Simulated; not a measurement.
# Al2Ru: a line through an energy map, part 2 of 2

One line of a two-coordinate grid on Al2Ru (I4/mmm, No. 139; 3 atoms in the cell): total spin moment of the cell, held fixed is varied, at volume per atom = 11.97 Å³.

DFT PBEsol, scalar-relativistic, plane waves, PAW. The steps go on from the part before.

## Step 7: The run at (11.97 Å³, 1.00 μB)

The input, input.yaml:

```yaml
crystal:
  lattice:
    - [-1.4927059525, 1.4927059525, 4.027742824]
    - [1.4927059525, -1.4927059525, 4.027742824]
    - [1.4927059525, 1.4927059525, -4.027742824]
  atoms:
    - { symbol: Al, position: [0.6590805104, 0.6590805104, 0.0] }
    - { symbol: Al, position: [0.3409194896, 0.3409194896, 0.0] }
    - { symbol: Ru, position: [0.0, 0.0, 0.0], spin: 1.0 }
basis:
  ecutwfc: 420
kpoints:
  mp_grid: { grid: [20, 20, 20] }
hamiltonian:
  xc: pbesol
  pseudopotentials: { kind: paw, paw: { folder: soft_1 } }
scf:
  occupations: { method: gaussian, width: 0.15 }
  lower_state_search: "off"
output:
  forces: true
  stress: true
  eigenvalues: true
  populations: true
magnetization:
  spin_polarized: true
  initial_magnetization: 1.0
  spin_locking: { lock_magnetization: hard }
```

The run is started by

```sh
> dft run input.yaml --threads 4 --pin off --max-ram 8192MiB --backend cpu --events-out ev --progress --plain --runs-dir out
```

Output, cut to the lines that bear on the results:

```text
[...]
SCF converged after 9 iterations
Stability checked in part: among states of this total moment the steps that led to this state did not find it unstable. No probe was made; neither looks for a lower state of another moment (fixed_total_moment; see scf.lower_state_search)
an eigenvalue changed by more than its tolerance at an iteration that met the thresholds in force, so the SCF went on 1 time: the last check found none over its tolerance
Magnetization: 1.0000 μB (11.5000 up, 10.5000 down)
Absolute magnetization: 1.0000 μB (∫|ρ↑−ρ↓|, with the PAW one-centre terms)
Spin contamination: 0.0009 ħ² per cell (⟨S²⟩ above its minimum at these occupations)
Per-site moments (μB) at R_I (Å): [(0.08721261330494241, 1.0186753648057285), (0.08721261330494234, 1.0186753648057285), (0.5174070973204441, 1.0186753648057285)]
Free energy (F): -6866.486626 eV
[...]
Entropy (-TS):   -0.014192 eV (-4.731 meV/atom)
Fermi energy:    16.358353 (↑ 17.402736, ↓ 15.313970) eV
[...]
--- Forces (eV/Å), atoms counted from 1 ---
  atom   1  Al    -0.00000000     0.00000000     0.30038143
  atom   2  Al     0.00000000     0.00000000    -0.30038143
  atom   3  Ru    -0.00000000    -0.00000000     0.00000000
[...]
--- Stress (GPa, compression-positive) ---
       37.790627       0.000000      -0.000000
        0.000000      37.790627       0.000000
       -0.000000      -0.000000      32.457966
  P = ⅓ Tr σ = 36.0131 GPa (360.131 kbar)
--- Band table (eV; the first three rows and the last of 1282) ---
  k-point 0 ↑: bands = ["-56.1115", "-26.2165", "-26.1662", "-26.1662", "4.3575", "10.0677", "11.8129", "14.0453", "14.0453", "14.3166", "15.4265", "19.2640", "20.5989", "23.0307", "23.0307", "23.1425"]
[...]
--- Löwdin populations: 3 sites ---
  site symbol       q [e]    m [muB]
     0     Al      2.9010     0.2133
     1     Al      2.9010     0.2133
     2     Ru     16.0420     0.5532
  spilling = 0.007093 (of n_electrons = 22.000000)
```

It took 23 s on 4 threads of Intel Xeon Platinum 8259CL at 2.50GHz (Skylake/Cascade Lake), shared host; peak memory 0.83 GiB.

## Step 8: Point (11.97 Å³, 1.25 μB)

input.yaml, as its differences from that of step 7:

```diff
@@ -8,3 +8,3 @@
     - { symbol: Al, position: [0.3409194896, 0.3409194896, 0.0] }
-    - { symbol: Ru, position: [0.0, 0.0, 0.0], spin: 1.0 }
+    - { symbol: Ru, position: [0.0, 0.0, 0.0], spin: 1.25 }
 basis:
@@ -26,3 +26,3 @@
   spin_polarized: true
-  initial_magnetization: 1.0
+  initial_magnetization: 1.25
   spin_locking: { lock_magnetization: hard }
```

The run is started by

```sh
> dft run input.yaml --threads 4 --pin off --max-ram 8192MiB --backend cpu --events-out ev --progress --plain --runs-dir out
```

Output, cut to the lines that bear on the results:

```text
Warning: <dir> the record states the generating functional pbe (its physics header spells it `PBE`), which answers neither for hamiltonian.xc's functional nor for the pbesol family's — results may be inconsistent (PPs are generated against a specific XC)
[...]
Warning: output.stress: scf.convergence.dr2_threshold = 1e-7 eV (the SCF's general default) is looser than the 3e-10 eV advised for a printed stress (1e-10 eV for each atom of the cell: 3). What an SCF threshold leaves in a stress goes as its square root, and in the free energy as the [...]
Warning: RAYON_NUM_THREADS=4 ignored (pool sized by the plan → 4); use --threads N
[...]
Pseudopotentials: kind: paw
Pseudopotential: Al, paw, valence charge 3, recommended cutoff 420 eV (normal), <dir>
Pseudopotential: Ru, paw, valence charge 16, recommended cutoff 420 eV (normal), <dir>
Functional definition: PBEsol
[...]
Crystal: 3 atoms, lattice volume = 35.898 Å³
Basis set: ecut = 420 eV, 689 PW (Γ), FFT grids on a1+a3, a2+a3, a3, exchange–correlation on 40×40×64 points (8 copies of the dense FFT grid, shifted against one another)
[...]
Spin contamination: 0.0012 ħ² per cell (⟨S²⟩ above its minimum at these occupations)
Per-site moments (μB) at R_I (Å): [(0.10433606113669158, 1.0186753648057285), (0.10433606113669165, 1.0186753648057285), (0.6687249450906113, 1.0186753648057285)]
Free energy (F): -6866.201451 eV
[...]
E sigma→0 (E₀):  -6866.193309 eV
Entropy (-TS):   -0.016284 eV (-5.428 meV/atom)
Fermi energy:    16.472789 (↑ 17.714063, ↓ 15.231516) eV
[...]
--- Forces (eV/Å), atoms counted from 1 ---
  atom   1  Al    -0.00000000    -0.00000000     0.31955168
  atom   2  Al     0.00000000     0.00000000    -0.31955168
  atom   3  Ru    -0.00000000    -0.00000000     0.00000000
[...]
--- Stress (GPa, compression-positive) ---
       39.917227       0.000000      -0.000000
        0.000000      39.917227       0.000000
       -0.000000       0.000000      33.662594
  P = ⅓ Tr σ = 37.8323 GPa (378.323 kbar)
--- Band table (eV; the first three rows and the last of 1282) ---
  k-point 0 ↑: bands = ["-56.1449", "-26.2683", "-26.1987", "-26.1987", "4.3282", "10.0401", "11.7879", "13.9938", "13.9938", "14.2903", "15.3916", "19.2211", "20.5725", "23.0130", "23.0130", "23.1001"]
[...]
--- Löwdin populations: 3 sites ---
  site symbol       q [e]    m [muB]
     0     Al      2.9073     0.2546
     1     Al      2.9073     0.2546
     2     Ru     16.0289     0.7170
  spilling = 0.007118 (of n_electrons = 22.000000)
```

It took 25 s on 4 threads of Intel Xeon Platinum 8259CL at 2.50GHz (Skylake/Cascade Lake), shared host; peak memory 0.83 GiB.

## Step 9: Grid point (11.97 Å³, 1.50 μB)

input.yaml, as its differences from that of step 8:

```diff
@@ -8,3 +8,3 @@
     - { symbol: Al, position: [0.3409194896, 0.3409194896, 0.0] }
-    - { symbol: Ru, position: [0.0, 0.0, 0.0], spin: 1.25 }
+    - { symbol: Ru, position: [0.0, 0.0, 0.0], spin: 1.5 }
 basis:
@@ -26,3 +26,3 @@
   spin_polarized: true
-  initial_magnetization: 1.25
+  initial_magnetization: 1.5
   spin_locking: { lock_magnetization: hard }
```

The run is started by

```sh
> dft run input.yaml --threads 4 --pin off --max-ram 8192MiB --backend cpu --events-out ev --progress --plain --runs-dir out
```

Output, cut to the lines that bear on the results:

```text
[...]
SCF converged after 9 iterations
Stability checked in part: among states of this total moment the steps that led to this state did not find it unstable. No probe was made; neither looks for a lower state of another moment (fixed_total_moment; see scf.lower_state_search)
an eigenvalue changed by more than its tolerance at an iteration that met the thresholds in force, so the SCF went on 1 time: the last check found none over its tolerance
Magnetization: 1.5000 μB (11.7500 up, 10.2500 down)
Absolute magnetization: 1.5000 μB (∫|ρ↑−ρ↓|, with the PAW one-centre terms)
Spin contamination: 0.0014 ħ² per cell (⟨S²⟩ above its minimum at these occupations)
Per-site moments (μB) at R_I (Å): [(0.12299923170806887, 1.0186753648057285), (0.12299923170806884, 1.0186753648057285), (0.8156905378691864, 1.0186753648057285)]
Free energy (F): -6865.862968 eV
[...]
Entropy (-TS):   -0.019189 eV (-6.396 meV/atom)
Fermi energy:    16.641888 (↑ 18.112175, ↓ 15.171601) eV
[...]
--- Forces (eV/Å), atoms counted from 1 ---
  atom   1  Al    -0.00000000    -0.00000000     0.37392946
  atom   2  Al     0.00000000     0.00000000    -0.37392946
  atom   3  Ru    -0.00000000    -0.00000000     0.00000000
[...]
--- Stress (GPa, compression-positive) ---
       42.280447       0.000000      -0.000000
        0.000000      42.280447       0.000000
       -0.000000      -0.000000      35.470769
  P = ⅓ Tr σ = 40.0106 GPa (400.106 kbar)
--- Band table (eV; the first three rows and the last of 1282) ---
  k-point 0 ↑: bands = ["-56.2161", "-26.3630", "-26.2636", "-26.2636", "4.3020", "10.0045", "11.7440", "13.9149", "13.9149", "14.2612", "15.3337", "19.1634", "20.5517", "22.9892", "22.9892", "23.0606"]
[...]
--- Löwdin populations: 3 sites ---
  site symbol       q [e]    m [muB]
     0     Al      2.9198     0.2982
     1     Al      2.9198     0.2982
     2     Ru     16.0032     0.8758
  spilling = 0.007143 (of n_electrons = 22.000000)
```

Wall time 24 s (4 threads of Intel Xeon Platinum 8259CL at 2.50GHz (Skylake/Cascade Lake), shared host); peak memory 0.83 GiB.

## Step 10: The line in numbers

What follows sums up all 2 parts.

```
total spin moment of the cell, held fixed (μB)  step  energy (meV/atom)  pressure (GPa)  absolute magnetic moment (μB per cell)  largest force on an atom (eV/Å)
                                          0.00     3                  0            32.6                                    0.00                             0.53
                                          0.25     4                 25            32.8                                    0.25                             0.43
                                          0.50     5                 76            33.4                                    0.50                             0.34
                                          0.75     6                143            34.6                                    0.75                             0.31
                                          1.00     7                224            36.0                                    1.00                             0.30
                                          1.25     8                319            37.8                                    1.25                             0.32
                                          1.50     9                431            40.0                                    1.50                             0.37
```

Energies count from the lowest point of the line.

What this shows: The highest point computed, at 1.50 μB, lies 431 meV/atom above the lowest. This is one cut through a surface in two coordinates; the map's lowest point lies off it.
